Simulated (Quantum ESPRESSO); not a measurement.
# CoIr (R-3m) in Quantum ESPRESSO: notebook

One crystal, CoIr, is run at these levels: LDA; tasks: single point, equation of state.

Everything below comes from runs of Quantum ESPRESSO 7.5. Logs are shortened: lines on timing, memory, paths and dates and some standing lists are left out, and cuts for length are marked.

## (1) Starting point

It takes space group R-3m (No. 166, trigonal). The conventional cell has a = 2.648 Å, b = 2.648 Å, c = 12.494 Å, α = 90.00°, β = 90.00°, γ = 120.00°. Ir (site symmetry -3m) is surrounded by 6 Co at 2.58 Å and 6 Ir at 2.65 Å. Around Co (site symmetry -3m) lie 6 Ir at 2.58 Å and 6 Co at 2.65 Å.

The cell comes from a database or a generator and needn't be the stable form of this composition.

## (2) Single point, LDA, collinear spin, ferromagnetic start, 11.89 Å³/atom

File pw.in:

```
&CONTROL
  calculation = 'scf'
  prefix = 'pwscf'
  outdir = './tmp'
  pseudo_dir = './pseudo'
  tstress = .true.
  disk_io = 'nowf'
/
&SYSTEM
  ibrav = 0
  nat = 2
  ntyp = 2
  ecutwfc = 56
  ecutrho = 448
  nbnd = 27
  occupations = 'smearing'
  smearing = 'fd'
  degauss = 0.00367493
  nspin = 2
  starting_magnetization(1) = 0.04
  starting_magnetization(2) = 0.1176
/
&ELECTRONS
  conv_thr = 4d-10
  electron_maxstep = 120
  mixing_beta = 0.3
/
ATOMIC_SPECIES
Ir   192.2170 ir_lda_v1.2.uspp.F.UPF
Co    58.9332 co_lda_v1.2.uspp.F.UPF
CELL_PARAMETERS angstrom
   1.2971796343    0.7489270110    4.0797559085
  -1.2971796343    0.7489270110    4.0797559085
   0.0000000000   -1.4978540222    4.0797559085
ATOMIC_POSITIONS crystal
Ir     0.5000000000    0.5000000000    0.5000000000
Co     0.0000000000    0.0000000000    0.0000000000
K_POINTS automatic
10 10 10 0 0 0
```

Potentials or basis: GBRV 1.5 LDA.

Launch:

```console
$ OMP_NUM_THREADS=1 mpirun -n 2 pw.x -nk 2 -in pw.in > pw.out
```

pw.out:

```text
This program is part of the open-source Quantum ESPRESSO suite
     for quantum simulation of materials; please cite
[... 13 lines left out ...]
     --------------------
     sticks:   dense  smooth     PW     G-vecs:    dense   smooth      PW
     Sum        1373     683    237                25743     9097    1845

     Using Slab Decomposition

     bravais-lattice index     =            0
     lattice parameter (alat)  =       8.2128  a.u.
     unit-cell volume          =     160.4803 (a.u.)^3
     number of atoms/cell      =            2
     number of atomic types    =            2
     number of electrons       =        32.00
     number of Kohn-Sham states=           27
     kinetic-energy cutoff     =      56.0000  Ry
     charge density cutoff     =     448.0000  Ry
     scf convergence threshold =      4.0E-10
     mixing beta               =       0.3000
     number of iterations used =            8  plain     mixing
     Exchange-correlation= SLA  PZ   NOGX NOGC
                           (   1   1   0   0   0   0   0)

     celldm(1)=   8.212806  celldm(2)=   0.000000  celldm(3)=   0.000000
     celldm(4)=   0.000000  celldm(5)=   0.000000  celldm(6)=   0.000000

     crystal axes: (cart. coord. in units of alat)
               a(1) = (   0.298475   0.172324   0.938732 )
               a(2) = (  -0.298475   0.172324   0.938732 )
               a(3) = (   0.000000  -0.344649   0.938732 )

     reciprocal axes: (cart. coord. in units 2 pi/alat)
               b(1) = (  1.675184  0.967168  0.355089 )
               b(2) = ( -1.675184  0.967168  0.355089 )
               b(3) = (  0.000000 -1.934336  0.355089 )

     PseudoPot. # 1 for Ir read from file:
     ir_lda_v1.2.uspp.F.UPF
     Pseudo is Ultrasoft + core correction, Zval = 15.0
     Generated by new atomic code, or converted to UPF format
     Using radial grid of  983 points,  7 beta functions with:
                l(1) =   0
                l(2) =   0
                l(3) =   1
                l(4) =   1
                l(5) =   1
                l(6) =   2
                l(7) =   2
     Q(r) pseudized with  8 coefficients,  rinner =    1.400   1.400   1.400
                                                       1.400   1.400

     PseudoPot. # 2 for Co read from file:
     co_lda_v1.2.uspp.F.UPF
     Pseudo is Ultrasoft + core correction, Zval = 17.0
     Generated by new atomic code, or converted to UPF format
     Using radial grid of  863 points,  6 beta functions with:
                l(1) =   0
                l(2) =   0
                l(3) =   1
                l(4) =   1
                l(5) =   2
                l(6) =   2
     Q(r) pseudized with  8 coefficients,  rinner =    1.200   1.200   1.200
                                                       1.200   1.200

     atomic species   valence    mass     pseudopotential
     Ir               15.00   192.21700     Ir( 1.00)
     Co               17.00    58.93320     Co( 1.00)

     Starting magnetic structure
     atomic species   magnetization
     Ir              0.040
     Co              0.118

     12 Sym. Ops., with inversion, found

   Cartesian axes

     site n.     atom                  positions (alat units)
         1        Ir     tau(   1) = (   0.0000000  -0.0000000   1.4080975  )
         2        Co     tau(   2) = (   0.0000000   0.0000000   0.0000000  )

     number of k points=   116  Fermi-Dirac smearing, width (Ry)=  0.0037

     Number of k-points >= 100: set verbosity='high' to print them.

     Dense  grid:    25743 G-vectors     FFT dimensions: (  60,  60,  60)

     Smooth grid:     9097 G-vectors     FFT dimensions: (  40,  40,  40)

     Check: negative core charge=   -0.000015
     Generating pointlists ...
     new r_m :   0.2402 (alat units)  1.9727 (a.u.) for type    1
     new r_m :   0.2402 (alat units)  1.9727 (a.u.) for type    2

     Initial potential from superposition of free atoms

     starting charge      30.5000, renormalised to      32.0000

     negative rho (up, down):  1.936E-01 1.787E-01
     Starting wfcs are   25 randomized atomic wfcs +    2 random wfcs

     Self-consistent Calculation

     iteration #  1     ecut=    56.00 Ry     beta= 0.30
     Davidson diagonalization with overlap
     ethr =  1.00E-02,  avg # of iterations =  5.7

     negative rho (up, down):  1.779E-01 1.659E-01

     total energy              =    -478.78263684 Ry
     estimated scf accuracy    <       6.38360601 Ry

     total magnetization       =     1.20 Bohr mag/cell
     absolute magnetization    =     1.27 Bohr mag/cell

     iteration #  2     ecut=    56.00 Ry     beta= 0.30
     Davidson diagonalization with overlap
     ethr =  1.00E-02,  avg # of iterations =  2.0

     negative rho (up, down):  1.693E-01 1.584E-01

     total energy              =    -479.23173534 Ry
     estimated scf accuracy    <      10.23443606 Ry

     total magnetization       =     0.25 Bohr mag/cell
     absolute magnetization    =     0.32 Bohr mag/cell

     iteration #  3     ecut=    56.00 Ry     beta= 0.30
     Davidson diagonalization with overlap
     ethr =  1.00E-02,  avg # of iterations =  1.5

     negative rho (up, down):  1.639E-01 1.543E-01

     total energy              =    -480.11929380 Ry
     estimated scf accuracy    <       0.90984828 Ry

     total magnetization       =     1.72 Bohr mag/cell
     absolute magnetization    =     1.79 Bohr mag/cell

     iteration #  4     ecut=    56.00 Ry     beta= 0.30
     Davidson diagonalization with overlap
     ethr =  2.84E-03,  avg # of iterations =  2.0

     negative rho (up, down):  1.580E-01 1.499E-01

     total energy              =    -480.18808806 Ry
     estimated scf accuracy    <       0.15435796 Ry
[... 136 lines left out ...]
     iteration # 16     ecut=    56.00 Ry     beta= 0.30
     Davidson diagonalization with overlap
     ethr =  7.47E-11,  avg # of iterations =  1.3

     negative rho (up, down):  1.552E-01 1.510E-01

     total energy              =    -480.22262245 Ry
     estimated scf accuracy    <       0.00000001 Ry

     total magnetization       =     1.03 Bohr mag/cell
     absolute magnetization    =     1.11 Bohr mag/cell

     iteration # 17     ecut=    56.00 Ry     beta= 0.30
     Davidson diagonalization with overlap
     ethr =  4.61E-11,  avg # of iterations =  1.2

     negative rho (up, down):  1.552E-01 1.510E-01

     total energy              =    -480.22262246 Ry
     estimated scf accuracy    <          3.9E-09 Ry

     total magnetization       =     1.03 Bohr mag/cell
     absolute magnetization    =     1.11 Bohr mag/cell

     iteration # 18     ecut=    56.00 Ry     beta= 0.30
     Davidson diagonalization with overlap
     ethr =  1.21E-11,  avg # of iterations =  1.0

     negative rho (up, down):  1.553E-01 1.510E-01

     Magnetic moment per site  (integrated on atomic sphere of radius R)
     atom   1 (R=0.240)  charge= 12.2607  magn=  0.0838
     atom   2 (R=0.240)  charge= 15.7966  magn=  0.9783

     End of self-consistent calculation

     Number of k-points >= 100: set verbosity='high' to print the bands.

     the Fermi energy is    22.9909 ev

!    total energy              =    -480.22262246 Ry
     estimated scf accuracy    <          6.6E-11 Ry
     smearing contrib. (-TS)   =      -0.00137376 Ry
     internal energy E=F+TS    =    -480.22124871 Ry

     The total energy is F=E-TS. E is the sum of the following terms:
     one-electron contribution =    -162.60675669 Ry
     hartree contribution      =     108.36266441 Ry
     xc contribution           =     -82.63746982 Ry
     ewald contribution        =    -343.33968661 Ry

     total magnetization       =     1.03 Bohr mag/cell
     absolute magnetization    =     1.11 Bohr mag/cell

     convergence has been achieved in  18 iterations

     Computing stress (Cartesian axis) and pressure

     negative rho (up, down):  1.553E-01 1.510E-01
          total   stress  (Ry/bohr**3)                   (kbar)     P=       49.05
   0.00038592  -0.00000000   0.00000000           56.77       -0.00        0.00
   0.00000000   0.00038592   0.00000000            0.00       56.77        0.00
   0.00000000   0.00000000   0.00022839            0.00        0.00       33.60

=------------------------------------------------------------------------------=
   JOB DONE.
=------------------------------------------------------------------------------=
```

Wall time 89 s (2 MPI ranks of Intel Xeon 6975P-C (Granite Rapids), shared host); peak memory 0.38 GiB.

What came out:

* Free energy: -6533.7616 eV
* Pressure: 4.9 GPa
* Band gap on the k mesh: none (metal or under the smearing width)
* Net moment: 1.03 μB per cell
* Absolute moment: 1.11 μB per cell
* Site moments: Ir +0.08; Co +0.98 μB
* Valence electrons inside the program's atomic spheres: Ir 12.26; Co 15.80

## (3) Single point, LDA, collinear spin, ferromagnetic start, 12.14 Å³/atom

Edit pw.in of step 2 so:

```diff
@@ -31,5 +31,5 @@
 CELL_PARAMETERS angstrom
-   1.2971796343    0.7489270110    4.0797559085
-  -1.2971796343    0.7489270110    4.0797559085
-   0.0000000000   -1.4978540222    4.0797559085
+   1.3063150032    0.7542013187    4.1084875306
+  -1.3063150032    0.7542013187    4.1084875306
+   0.0000000000   -1.5084026375    4.1084875306
 ATOMIC_POSITIONS crystal
```

Potentials or basis: GBRV 1.5 LDA.

Launch:

```console
$ OMP_NUM_THREADS=1 mpirun -n 2 pw.x -nk 2 -in pw.in > pw.out
```

It took 90 s on 2 MPI ranks of Intel Xeon 6975P-C (Granite Rapids), shared host; peak memory 0.4 GiB.

It converged, with:

* Free energy: -6533.7681 eV
* Pressure: -1.9 GPa
* Band gap on the k mesh: none (metal or under the smearing width)
* Net moment: 1.14 μB per cell
* Absolute moment: 1.23 μB per cell
* Site moments: Ir +0.09; Co +1.08 μB
* Valence electrons inside the program's atomic spheres: Ir 12.30; Co 15.80

## (4) Single point, LDA, collinear spin, ferromagnetic start, 12.40 Å³/atom

Edit pw.in of step 3 so:

```diff
@@ -31,5 +31,5 @@
 CELL_PARAMETERS angstrom
-   1.3063150032    0.7542013187    4.1084875306
-  -1.3063150032    0.7542013187    4.1084875306
-   0.0000000000   -1.5084026375    4.1084875306
+   1.3153243569    0.7594028715    4.1368228227
+  -1.3153243569    0.7594028715    4.1368228227
+   0.0000000000   -1.5188057430    4.1368228227
 ATOMIC_POSITIONS crystal
```

Launch:

```console
$ OMP_NUM_THREADS=1 mpirun -n 2 pw.x -nk 2 -in pw.in > pw.out
```

Wall time 83 s (2 MPI ranks of Intel Xeon 6975P-C (Granite Rapids), shared host); peak memory 0.4 GiB.

It converged, with:

- Free energy: -6533.7547 eV
- Pressure: -7.6 GPa
- Band gap on the k mesh: none (metal or under the smearing width)
- Net moment: 1.32 μB per cell
- Absolute moment: 1.42 μB per cell
- Site moments: Ir +0.12; Co +1.23 μB
- Valence electrons inside the program's atomic spheres: Ir 12.35; Co 15.81

## (5) Single point, LDA, collinear spin, ferromagnetic start, 12.65 Å³/atom

Edit pw.in of step 4 so:

```diff
@@ -31,5 +31,5 @@
 CELL_PARAMETERS angstrom
-   1.3153243569    0.7594028715    4.1368228227
-  -1.3153243569    0.7594028715    4.1368228227
-   0.0000000000   -1.5188057430    4.1368228227
+   1.3242119532    0.7645341276    4.1647751762
+  -1.3242119532    0.7645341276    4.1647751762
+   0.0000000000   -1.5290682553    4.1647751762
 ATOMIC_POSITIONS crystal
```

Launch:

```console
$ OMP_NUM_THREADS=1 mpirun -n 2 pw.x -nk 2 -in pw.in > pw.out
```

Wall time 82 s (2 MPI ranks of Intel Xeon 6975P-C (Granite Rapids), shared host); peak memory 0.4 GiB.

The run converged. Its results:

```yaml
Free_energy: -6533.7258 eV
Pressure: -12.0 GPa
Band_gap_on_the_k_mesh: none (metal or under the smearing width)
Net_moment: 1.56 μB per cell
Absolute_moment: 1.67 μB per cell
Site_moments: Ir +0.17; Co +1.43 μB
Valence_electrons_inside_the_program's_atomic_spheres: Ir 12.39; Co 15.81
```

## (6) Single point, LDA, collinear spin, ferromagnetic start, 12.90 Å³/atom

Edit pw.in of step 5 so:

```diff
@@ -31,5 +31,5 @@
 CELL_PARAMETERS angstrom
-   1.3242119532    0.7645341276    4.1647751762
-  -1.3242119532    0.7645341276    4.1647751762
-   0.0000000000   -1.5290682553    4.1647751762
+   1.3329818244    0.7695974151    4.1923572726
+  -1.3329818244    0.7695974151    4.1923572726
+   0.0000000000   -1.5391948303    4.1923572726
 ATOMIC_POSITIONS crystal
```

Potentials or basis: GBRV 1.5 LDA.

Launch:

```console
$ OMP_NUM_THREADS=1 mpirun -n 2 pw.x -nk 2 -in pw.in > pw.out
```

Run time: 2.1 min. Hardware: 2 MPI ranks of Intel Xeon 6975P-C (Granite Rapids), shared host; peak memory 0.4 GiB.

Results (log left out):

| Item | Value |
| --- | --- |
| Free energy | -6533.6826 eV |
| Pressure | -16.6 GPa |
| Band gap on the k mesh | none (metal or under the smearing width) |
| Net moment | 1.69 μB per cell |
| Absolute moment | 1.81 μB per cell |
| Site moments | Ir +0.20; Co +1.54 μB |
| Valence electrons inside the program's atomic spheres | Ir 12.43; Co 15.82 |

## (7) Single point, LDA, collinear spin, ferromagnetic start, 13.16 Å³/atom

Edit pw.in of step 6 so:

```diff
@@ -31,5 +31,5 @@
 CELL_PARAMETERS angstrom
-   1.3329818244    0.7695974151    4.1923572726
-  -1.3329818244    0.7695974151    4.1923572726
-   0.0000000000   -1.5391948303    4.1923572726
+   1.3416377930    0.7745949409    4.2195811346
+  -1.3416377930    0.7745949409    4.2195811346
+   0.0000000000   -1.5491898819    4.2195811346
 ATOMIC_POSITIONS crystal
```

Launch:

```console
$ OMP_NUM_THREADS=1 mpirun -n 2 pw.x -nk 2 -in pw.in > pw.out
```

It took 1.9 min on 2 MPI ranks of Intel Xeon 6975P-C (Granite Rapids), shared host; peak memory 0.4 GiB.

It converged, with:

```
Free energy                                           : -6533.6255 eV
Pressure                                              : -20.8 GPa
Band gap on the k mesh                                : none (metal or under the smearing width)
Net moment                                            : 1.78 μB per cell
Absolute moment                                       : 1.90 μB per cell
Site moments                                          : Ir +0.22; Co +1.60 μB
Valence electrons inside the program's atomic spheres : Ir 12.47; Co 15.82
```

## (8) Single point, LDA, collinear spin, ferromagnetic start, 13.41 Å³/atom

Edit pw.in of step 7 so:

```diff
@@ -31,5 +31,5 @@
 CELL_PARAMETERS angstrom
-   1.3416377930    0.7745949409    4.2195811346
-  -1.3416377930    0.7745949409    4.2195811346
-   0.0000000000   -1.5491898819    4.2195811346
+   1.3501834871    0.7795287997    4.2464581722
+  -1.3501834871    0.7795287997    4.2464581722
+   0.0000000000   -1.5590575995    4.2464581722
 ATOMIC_POSITIONS crystal
```

Launch:

```console
$ OMP_NUM_THREADS=1 mpirun -n 2 pw.x -nk 2 -in pw.in > pw.out
```

It took 2 min on 2 MPI ranks of Intel Xeon 6975P-C (Granite Rapids), shared host; peak memory 0.4 GiB.

The run converged. Its results:

| Item | Value |
| --- | --- |
| Free energy | -6533.5559 eV |
| Pressure | -24.5 GPa |
| Band gap on the k mesh | none (metal or under the smearing width) |
| Net moment | 1.86 μB per cell |
| Absolute moment | 1.98 μB per cell |
| Site moments | Ir +0.24; Co +1.66 μB |
| Valence electrons inside the program's atomic spheres | Ir 12.50; Co 15.83 |

## (9) Equation of state, LDA, collinear spin, ferromagnetic start

Potentials or basis: GBRV 1.5 LDA.

No new run: the results of the series are fitted here.

Results:

| Property | Result |
| --- | --- |
| Equilibrium volume | 12.09 Å³/atom |
| Bulk modulus at fixed shape and positions | 280 GPa |
| Pressure derivative of the bulk modulus | 3.9 (rough: it moves with the points fitted) |

Energy against volume, from the lowest point:
| volume (Å³/atom) | energy (meV/atom) |
| --- | --- |
| 11.890 | 3.21 |
| 12.143 | 0.00 |
| 12.396 | 6.68 |
| 12.649 | 21.13 |
| 12.902 | 42.73 |
| 13.155 | 71.26 |
| 13.408 | 106.08 |

Caveat: the cell was scaled at fixed shape and fractional positions, which overstates the stiffness of a crystal with free parameters, most of all of layers and chains. Spin-orbit coupling is left out, which matters for the levels of Ir.
